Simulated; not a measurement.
# Mg2NiH4: lattice vibrations and screening, part 3 of 4

The task, for Mg2NiH4: find the equilibrium cell, tighten the relaxation for response calculations and compute the phonons at Γ and, if it has a gap, its response to an electric field.

DFT PBE, scalar-relativistic, plane waves, PAW. Earlier steps stand in the parts before.

## Step 4: Tight relaxation for the response runs

The response runs start from a cell at rest, found with their own mesh and filling of the bands.

input.yaml reads:

```yaml
crystal:
  lattice:
    - [7.1770135596, -3.1985212246, 9.41712e-05]
    - [7.1770135596, 3.1985212246, 9.41712e-05]
    - [-2.5659122158, 0.0, 5.9519057103]
  atoms:
    - { symbol: Mg, position: [0.7770815779, 0.7512205664, 0.0816253412] }
    - { symbol: Mg, position: [0.2487794336, 0.2229184221, 0.4183746588] }
    - { symbol: Mg, position: [0.2229184221, 0.2487794336, 0.9183746588] }
    - { symbol: Mg, position: [0.7512205664, 0.7770815779, 0.5816253412] }
    - { symbol: Mg, position: [0.9765874215, 0.0234125785, 0.25] }
    - { symbol: Mg, position: [0.0234125785, 0.9765874215, 0.75] }
    - { symbol: Mg, position: [0.4745502143, 0.5254497857, 0.25] }
    - { symbol: Mg, position: [0.5254497857, 0.4745502143, 0.75] }
    - { symbol: Ni, position: [0.8900572862, 0.3499254061, 0.0807770545] }
    - { symbol: Ni, position: [0.6500745939, 0.1099427138, 0.4192229455] }
    - { symbol: Ni, position: [0.1099427138, 0.6500745939, 0.9192229455] }
    - { symbol: Ni, position: [0.3499254061, 0.8900572862, 0.5807770545] }
    - { symbol: H, position: [0.9042123879, 0.5140239534, 0.3031473597] }
    - { symbol: H, position: [0.4859760466, 0.0957876121, 0.1968526403] }
    - { symbol: H, position: [0.0957876121, 0.4859760466, 0.6968526403] }
    - { symbol: H, position: [0.5140239534, 0.9042123879, 0.8031473597] }
    - { symbol: H, position: [0.8213319144, 0.4558264257, 0.8759692184] }
    - { symbol: H, position: [0.5441735743, 0.1786680856, 0.6240307816] }
    - { symbol: H, position: [0.1786680856, 0.5441735743, 0.1240307816] }
    - { symbol: H, position: [0.4558264257, 0.8213319144, 0.3759692184] }
    - { symbol: H, position: [0.7200217757, 0.3002858089, 0.0529095153] }
    - { symbol: H, position: [0.6997141911, 0.2799782243, 0.4470904847] }
    - { symbol: H, position: [0.2799782243, 0.6997141911, 0.9470904847] }
    - { symbol: H, position: [0.3002858089, 0.7200217757, 0.5529095153] }
    - { symbol: H, position: [0.1364459006, 0.1116934453, 0.0747922777] }
    - { symbol: H, position: [0.8883065547, 0.8635540994, 0.4252077223] }
    - { symbol: H, position: [0.8635540994, 0.8883065547, 0.9252077223] }
    - { symbol: H, position: [0.1116934453, 0.1364459006, 0.5747922777] }
basis:
  ecutwfc: 420
kpoints:
  mp_grid: { grid: [6, 6, 6] }
hamiltonian:
  xc: pbe
scf:
  occupations: { method: fixed }
output:
  forces: true
  stress: true
  eigenvalues: true
  write_density: true
  write_potential: true
  elf: true
  volumetric_format: npy
relax:
  adjacent_minimum: "off"
  f_tol: 0.001
  max_steps: 60
  cell: { stress_tol: 0.01 }
```

Launch:

```
$ dft run input.yaml --threads 8 --pin off --max-ram 22528MiB --backend cpu --events-out ev --progress --plain --runs-dir out
```

Standard output:

```text
Warning: RAYON_NUM_THREADS=8 ignored (pool sized by the plan → 8); use --threads N
Engine: dft, aarch64-unknown-linux-gnu
Pseudopotentials: kind: paw
Pseudopotential: Mg, paw, valence charge 10, recommended cutoff 420 eV (normal), Mg.paw
Pseudopotential: Ni, paw, valence charge 18, recommended cutoff 420 eV (normal), Ni.paw
Pseudopotential: H, paw, valence charge 1, recommended cutoff 420 eV (normal), H.paw
Functional definition: PBE
  parameter kappa = 0.804
  parameter beta = 0.06672455060314922
  exchange = pbe_x(kappa = kappa, mu = beta*pi^2/3)
  correlation = pbe_c(beta = beta)
Crystal: 28 atoms, lattice volume = 273.263 Å³
Basis set: ecut = 420 eV, 5319 PW (Γ), exchange–correlation on 108×108×90 points (8 copies of the dense FFT grid, shifted against one another)
Bands: 112, of which v1, the nominal top of the filled ones, is band 84 counted from 1 (83 counted from 0)
Symmetry: 4 space group operations
Space group: C2/c (ITA 15), of the structure as read, at distance tolerance 6.5e-5 Å
k-points: 68 of 216
Non-local potential: Mg, projectors of the file, l = 0: 3, l = 1: 2, l = 2: 1
Non-local potential: Ni, projectors of the file, l = 0: 3, l = 1: 2, l = 2: 3, l = 3: 1
Non-local potential: H, projectors of the file, l = 0: 2, l = 1: 1
PAW form: soft (Blöchl's): semilocal exchange-correlation on the pseudo side does not see the compensation charge
PAW one-centre angular grid: Mg, 110 points (default); XC on 64 Gauss nodes
PAW one-centre angular grid: Ni, 590 points (default); XC on 64 Gauss nodes
PAW one-centre angular grid: H, 110 points (default); XC on 64 Gauss nodes
Initial density: superposition of atomic densities (neutral atoms: chi_scale 0, normalization atom), corrected by the library's trained network
Initial wavefunctions: pseudopotential atomic-orbital guess
Functional: x = pbe(κ = 0.804, μ = 0.2195149727645171), c = pbe(β = 0.06672455060314922)
SCF iter   1: F=—  HF=-39010.178420 eV  |F-HF|=—  |Δ(HF+E_count)|=         —  Δρ=6.80e-3  dr2=1.23e-1  ethr=1.77e-3  ⟨swp⟩=5.0  Hψ=23837  notcnv=0  defer=1746
preconditioner: auto → Resta (q_TF=auto, 2.516 Å⁻¹)  ε∞=5.7  [insulator: Δε(μ)=1.584 eV  Ē_g=8.760 eV  n_scr=68 (ndim 8)  ℏωp=19.1 eV  f_vac=0.022  ε∞_Penn≈5.7]
SCF iter   2: F=—  HF=-39010.205766 eV  |F-HF|=—  |Δ(HF+E_count)|=   2.73e-2  Δρ=1.40e-2  dr2=3.49e-1  ethr=7.32e-5  ⟨swp⟩=2.0  Hψ=10744  notcnv=0  defer=1746
SCF iter   3: F=—  HF=-39010.169754 eV  |F-HF|=—  |Δ(HF+E_count)|=   3.60e-2  Δρ=2.22e-3  dr2=1.69e-2  ethr=7.32e-5  ⟨swp⟩=2.2  Hψ=8313  notcnv=0  defer=1733
SCF iter   4: F=—  HF=-39010.169575 eV  |F-HF|=—  |Δ(HF+E_count)|=   1.79e-4  Δρ=8.36e-4  dr2=1.86e-3  ethr=1.01e-5  ⟨swp⟩=2.0  Hψ=8714  notcnv=0  defer=1768
SCF iter   5: F=—  HF=-39010.169911 eV  |F-HF|=—  |Δ(HF+E_count)|=   3.37e-4  Δρ=2.13e-4  dr2=1.43e-4  ethr=1.11e-6  ⟨swp⟩=2.0  Hψ=8709  notcnv=0  defer=1768
SCF iter   6: F=—  HF=-39010.169953 eV  |F-HF|=—  |Δ(HF+E_count)|=   4.19e-5  Δρ=1.87e-4  dr2=7.74e-5  ethr=8.48e-8  ⟨swp⟩=2.0  Hψ=10085  notcnv=0  defer=1487
SCF iter   7: F=—  HF=-39010.169860 eV  |F-HF|=—  |Δ(HF+E_count)|=   9.30e-5  Δρ=3.79e-5  dr2=2.85e-6  ethr=4.60e-8  ⟨swp⟩=2.0  Hψ=9771  notcnv=0  defer=1486
SCF iter   8: F=—  HF=-39010.169861 eV  |F-HF|=—  |Δ(HF+E_count)|=   7.62e-7  Δρ=1.85e-5  dr2=6.92e-7  ethr=1.70e-9  ⟨swp⟩=2.0  Hψ=8578  notcnv=0  defer=1486
SCF iter   9: F=-39010.169861 eV  HF=-39010.169861 eV  |F-HF|=4.29e-10  |Δ(HF+E_count)|=   3.36e-8  Δρ=2.59e-6  dr2=1.29e-8  ethr=5.95e-11  ⟨swp⟩=16.1  Hψ=67775  notcnv=0
SCF 1 converged in 9 iterations: F = -39010.169861 eV  dr2 = 1.29e-8
relax step   1: F+E_penalty+E_count = -39010.16986121 eV  Δ(F+E_penalty+E_count) = +0.000e0 eV  max|allowed force component| = 1.709e-3 eV/Å  Δτ_max = 0.0000 Å  P = +0.018 GPa  Ω = 273.263 Å³  (9 SCF iters, dr2 threshold 1.00e-7 eV, accepted)
[... 13 lines left out ...]
relax step   2: F+E_penalty+E_count = -39010.16978850 eV  Δ(F+E_penalty+E_count) = +7.271e-5 eV  max|allowed force component| = 1.571e-3 eV/Å  Δτ_max = 0.0008 Å  P = -0.002 GPa  Ω = 273.363 Å³  energy of the carried Pulay correction = -8.057e-5 eV  (7 SCF iters, dr2 threshold 1.96e-9 eV, accepted)
[... 10 lines left out ...]
relax step   3: F+E_penalty+E_count = -39010.16979974 eV  Δ(F+E_penalty+E_count) = -1.124e-5 eV  max|allowed force component| = 5.193e-4 eV/Å  Δτ_max = 0.0003 Å  P = -0.001 GPa  Ω = 273.353 Å³  energy of the carried Pulay correction = -7.245e-5 eV  (7 SCF iters, dr2 threshold 1.54e-10 eV, accepted)
[... 10 lines left out ...]
relax step   4: F+E_penalty+E_count = -39010.16986249 eV  Δ(F+E_penalty+E_count) = -6.275e-5 eV  max|allowed force component| = 5.197e-4 eV/Å  Δτ_max = 0.0000 Å  P = -0.000 GPa  Ω = 273.353 Å³  stress off target by 2.49e-3 GPa  SCF on the basis re-selected at this cell (its energy is not comparable with the rows above)  (5 SCF iters)
basis re-selected at this cell: Δ(F+E_penalty+E_count) = -6.275e-5 eV, ΔP = +0.000 GPa vs the last step (what re-selecting the basis moved, of the pressure what is left beyond the Pulay correction that the steps carried, after the strain that the cell walked since its last selection, with what the two solves' SCF thresholds leave and, on support functions, any second-order correction that the steps lacked; it is no measure of the basis error at this ecutwfc). This SCF's stress stands 2.49e-3 GPa from its target on what of the cell is left free (relax.cell.stress_tol is 1.00e-2 GPa) and its largest allowed force component is 5.20e-4 eV/Å (relax.f_tol is 1.00e-3 eV/Å): within both
SCF converged after 5 iterations
Free energy (F): -39010.169862 eV
Harris-Foulkes:  -39010.169862 eV  (|F-HF|=2.91e-11)
Internal energy: -39010.169862 eV  (E = F + TS)
E sigma→0 (E₀):  -39010.169862 eV
Fermi energy:    6.465782 eV
--- Per-component energies (eV) ---
  E_band       = -4718.744894
  E_kinetic    = 1970.029447
  E_local      = -33725.880854  (includes V_loc(G=0)·N_el)
  E_nonlocal   = 3314.641625
  E_hartree    = 13493.842811
  E_xc         = -724.220858
  E_vxc        = -935.199848  (∫ρ·V_xc dr)
  E_paw        = -8862.542091  (= ΣΔE_a)
  E_vpaw       = -2330.003621  (= ΣTr[D̂ρ^β])
  E_aug_tail   = -0.017428  (compensation charges beyond the density's cutoff)
  E_ewald      = -14476.022514
  E_smearing   = -0.000000  (= −TS)
  E_closure    = -0.000000  (closes the sum)
  Σ components = -39010.169862   (vs F -39010.169862, Δ=0.00e0)
--- Forces (eV/Å), atoms counted from 1 ---
  atom   1  Mg    -0.00030351    -0.00002847     0.00043113
  atom   2  Mg     0.00030351    -0.00002847    -0.00043113
  atom   3  Mg     0.00030351     0.00002847    -0.00043113
  atom   4  Mg    -0.00030351     0.00002847     0.00043113
  atom   5  Mg     0.00000000     0.00051975     0.00000000
  atom   6  Mg     0.00000000    -0.00051975     0.00000000
  atom   7  Mg     0.00000000     0.00028042     0.00000000
  atom   8  Mg     0.00000000    -0.00028042     0.00000000
  atom   9  Ni     0.00013466     0.00014225     0.00043945
  atom  10  Ni    -0.00013466     0.00014225    -0.00043945
  atom  11  Ni    -0.00013466    -0.00014225    -0.00043945
  atom  12  Ni     0.00013466    -0.00014225     0.00043945
  atom  13  H     -0.00027748     0.00017757     0.00002278
  atom  14  H      0.00027748     0.00017757    -0.00002278
  atom  15  H      0.00027748    -0.00017757    -0.00002278
  atom  16  H     -0.00027748    -0.00017757     0.00002278
  atom  17  H      0.00021410     0.00001804    -0.00020811
  atom  18  H     -0.00021410     0.00001804     0.00020811
  atom  19  H     -0.00021410    -0.00001804     0.00020811
  atom  20  H      0.00021410    -0.00001804    -0.00020811
  atom  21  H     -0.00019772     0.00005400    -0.00003553
  atom  22  H      0.00019772     0.00005400     0.00003553
  atom  23  H      0.00019772    -0.00005400     0.00003553
  atom  24  H     -0.00019772    -0.00005400    -0.00003553
  atom  25  H      0.00012563    -0.00040639     0.00002696
  atom  26  H     -0.00012563    -0.00040639    -0.00002696
  atom  27  H     -0.00012563     0.00040639    -0.00002696
  atom  28  H      0.00012563     0.00040639     0.00002696
  max |Σ_I F_I| component: 1.36e-19 eV/Å
--- Stress (GPa, compression-positive) ---
       -0.002061       0.000000       0.001184
        0.000000      -0.000181       0.000000
        0.001184       0.000000       0.000769
  P = ⅓ Tr σ = -0.0005 GPa (-0.005 kbar)
--- Band table (eV; the first three rows and the last of 68) ---
  k-point 0: bands = ["-96.3589", "-96.3589", "-96.3589", "-96.3589", "-69.1071", "-69.1064", "-69.1063", "-69.1057", "-69.0738", "-69.0731", "-68.9649", "-68.9642", "-56.8118", "-56.8118", "-56.8118", "-56.8118", "-56.7660", "-56.7660", "-56.7660", "-56.7660", "-56.7073", "-56.7073", "-56.7073", "-56.7073", "-35.8920", "-35.8889", "-35.8887", "-35.8856", "-35.8681", "-35.8670", "-35.8572", "-35.8571", "-35.8441", "-35.8389", "-35.8352", "-35.8343", "-35.8288", "-35.8287", "-35.8237", "-35.8222", "-35.8208", "-35.8165", "-35.7250", "-35.7239", "-35.7227", "-35.7202", "-35.7159", "-35.7062", "-2.6130", "-0.0950", "0.0081", "0.2372", "0.3893", "0.8143", "0.9294", "1.0571", "1.3121", "1.4264", "1.5009", "2.1005", "2.1721", "2.3519", "2.7034", "2.7399", "4.0283", "4.2640", "4.3679", "4.3714", "4.5732", "4.6079", "4.6095", "4.9523", "4.9585", "4.9656", "5.0620", "5.1333", "5.2135", "5.3067", "5.3641", "5.4114", "5.5452", "6.1807", "6.3684", "6.4658", "8.6362", "8.6438", "9.0329", "9.4239", "9.7561", "9.7829", "10.3653", "10.4209", "10.6886", "10.7878", "11.1786", "11.2470", "11.4769", "11.6613", "11.9731", "12.3525", "12.4213", "12.9292", "13.0972", "13.1058", "14.4525", "14.6868", "14.8771", "14.9038", "14.9288", "15.4629", "15.5553", "15.9472"]
[... 3 lines left out ...]
--- Relaxed structure (3 steps of the walk, 3 accepted, 1 SCFs on fresh bases) ---
  F+E_penalty+E_count = -39010.16986249 eV   max|allowed force component| = 5.197e-4 eV/Å   (the final SCF, on the basis selected at the relaxed cell)
  cell:  # Å, volume = 273.3529 Å³
    - [7.1775604752151825, -3.199230582539644, -9.703547868097793e-5]
    - [7.1775604752151825, 3.199230582539644, -9.703547868097826e-5]
    - [-2.566266319137665, -2.299193953481035e-19, 5.952148621322199]
  atoms:
    - { symbol: Mg, position: [0.7771725760078976, 0.751159177878407, 0.08169769580769382] }
    - { symbol: Mg, position: [0.24884082212159309, 0.22282742399210248, 0.4183023041923062] }
    - { symbol: Mg, position: [0.22282742399210248, 0.24884082212159309, 0.9183023041923061] }
    - { symbol: Mg, position: [0.751159177878407, 0.7771725760078976, 0.5816976958076938] }
    - { symbol: Mg, position: [0.9765521279737257, 0.02344787202627418, 0.25] }
    - { symbol: Mg, position: [0.023447872026274158, 0.9765521279737257, 0.75] }
    - { symbol: Mg, position: [0.4745148927234287, 0.5254851072765713, 0.25] }
    - { symbol: Mg, position: [0.5254851072765713, 0.4745148927234287, 0.75] }
    - { symbol: Ni, position: [0.890026557237662, 0.34993934792112996, 0.08080098668457487] }
    - { symbol: Ni, position: [0.65006065207887, 0.10997344276233798, 0.4191990133154252] }
    - { symbol: Ni, position: [0.10997344276233803, 0.65006065207887, 0.9191990133154252] }
    - { symbol: Ni, position: [0.34993934792112996, 0.890026557237662, 0.5808009866845748] }
    - { symbol: H, position: [0.9041722246857132, 0.513999573559781, 0.3032020754619011] }
    - { symbol: H, position: [0.48600042644021885, 0.09582777531428671, 0.19679792453809888] }
    - { symbol: H, position: [0.09582777531428671, 0.4860004264402189, 0.6967979245380991] }
    - { symbol: H, position: [0.5139995735597811, 0.9041722246857133, 0.803202075461901] }
    - { symbol: H, position: [0.8213313115796845, 0.455819895874113, 0.8760029772449254] }
    - { symbol: H, position: [0.5441801041258871, 0.17866868842031547, 0.6239970227550746] }
    - { symbol: H, position: [0.17866868842031544, 0.5441801041258871, 0.12399702275507467] }
    - { symbol: H, position: [0.45581989587411287, 0.8213313115796845, 0.37600297724492543] }
    - { symbol: H, position: [0.7199912277239789, 0.3003142634135118, 0.05293840637503765] }
    - { symbol: H, position: [0.6996857365864881, 0.28000877227602095, 0.44706159362496234] }
    - { symbol: H, position: [0.28000877227602095, 0.6996857365864881, 0.9470615936249623] }
    - { symbol: H, position: [0.3003142634135119, 0.719991227723979, 0.5529384063750375] }
    - { symbol: H, position: [0.1363788776917641, 0.11176469287125358, 0.07480960869858043] }
    - { symbol: H, position: [0.8882353071287465, 0.8636211223082362, 0.4251903913014195] }
    - { symbol: H, position: [0.8636211223082362, 0.8882353071287465, 0.9251903913014196] }
    - { symbol: H, position: [0.11176469287125358, 0.1363788776917641, 0.5748096086985804] }
```

Wall time 69 s (8 threads of Arm Neoverse V2, shared host); peak memory 2.4 GiB.

The steps of the relaxation:

```
step  energy from step 1 (eV/cell)  largest force component (eV/Å)  pressure (GPa)  volume (Å³)
   1                        0.0000                          0.0017            0.02       273.26
   2                        0.0001                          0.0016            0.00       273.36
   3                        0.0001                          0.0005            0.00       273.35
   4                        0.0000                          0.0005            0.00       273.35
```

Step 1 is the start. Step 4 repeats the geometry before it on a plane-wave basis chosen anew for that cell, so its energy need not be comparable with the rows above.

|  | before | after | change |
| --- | --- | --- | --- |
| a (Å) | 7.857 | 7.858 | 0.0 % |
| b (Å) | 7.857 | 7.858 | 0.0 % |
| c (Å) | 6.481 | 6.482 | 0.0 % |
| volume (Å³/atom) | 9.76 | 9.76 | 0.0 % |
| shortest distance (Å) | 1.552 | 1.552 | 0.0 % |
| space group (0.01 Å) | C2/c | C2/c | same |

Forces and stress were held to the start's 4 operations: a distortion of lower symmetry was not tested.

Density in a lattice plane of the grid's cell (edges 7.86 and 7.86 Å, at 0.075 of the third edge), which holds Mg and Ni and H.

Ten even steps from ' ' (0.02 e/Å³) to '@' (49.49 e/Å³):
```
                                                
                                                
                                                
                                  ..--..        
                                    ====..      
                                      ::::      
                                                
                                                
                                                
                                                
                                                
                                        --==..  
                                        ::@@##..
                                          ..==::
                                                
                                                
                                                
                                                
                                                
                                                
```
Columns run along the first of these edges and rows up along the second, over one cell in 24 and 20 even steps from the bottom left corner. Atoms in the plane (fractional): Mg at (0.78, 0.75), Ni at (0.89, 0.35), H at (0.72, 0.30), H at (0.14, 0.11).

ELF in the same plane.

Ten even steps from ' ' (0.01) to '@' (1.00):
```
..........::--::..    ..--==--..  ....--++++--..
--::::....                ..          ::==****==
======----::..                  ::--::  ..==++++
--------====++==..              ::==----....----
::::::::--==**##**::              --::::--  ..--
--::::::::::==**##**::      ..::    --------  ::
====--::::::::==****==..  ..::----::  ..--::  ..
--**##**==::::--------......::--======::        
::++%%@@@@##====--........::::------::----::....
::::++%%@@@@%%**==::      ::====--::::..::::----
--::::==%%@@@@%%**--..    ::**##==::::::::::::--
----::....==####**==::    ::**@@%%++..::====--::
::----..      ::----::..  ..++@@@@@@++::--**++--
::::----          ......    ::%%@@@@@@++::--++==
::..--++::        ......      ::##@@@@@@==..::::
..--**##**--      ::--::..      ..++%%@@##--::..
--**@@@@@@##::....==****==::..      ::==++==----
--**@@@@@@@@**....==##%%##++::..        ....::::
..--**@@@@@@@@--....++##%%**==....  ....        
  ..::==##@@%%++..  ::==****==::......----..    
```
Columns run along the first of these edges and rows up along the second, over one cell in 24 and 20 even steps from the bottom left corner. Atoms in the plane (fractional): Mg at (0.78, 0.75), Ni at (0.89, 0.35), H at (0.72, 0.30), H at (0.14, 0.11).

Both are smooth fields of the valence electrons: close to the nuclei they are not physical.

The highest ELF values outside the cores: 1.00 at H; 0.47 on the Ni–Mg line, 1.4 Å from Ni; 0.46 between the atoms, 1.5 Å from Ni.

(Continued in part 4 of 4.)
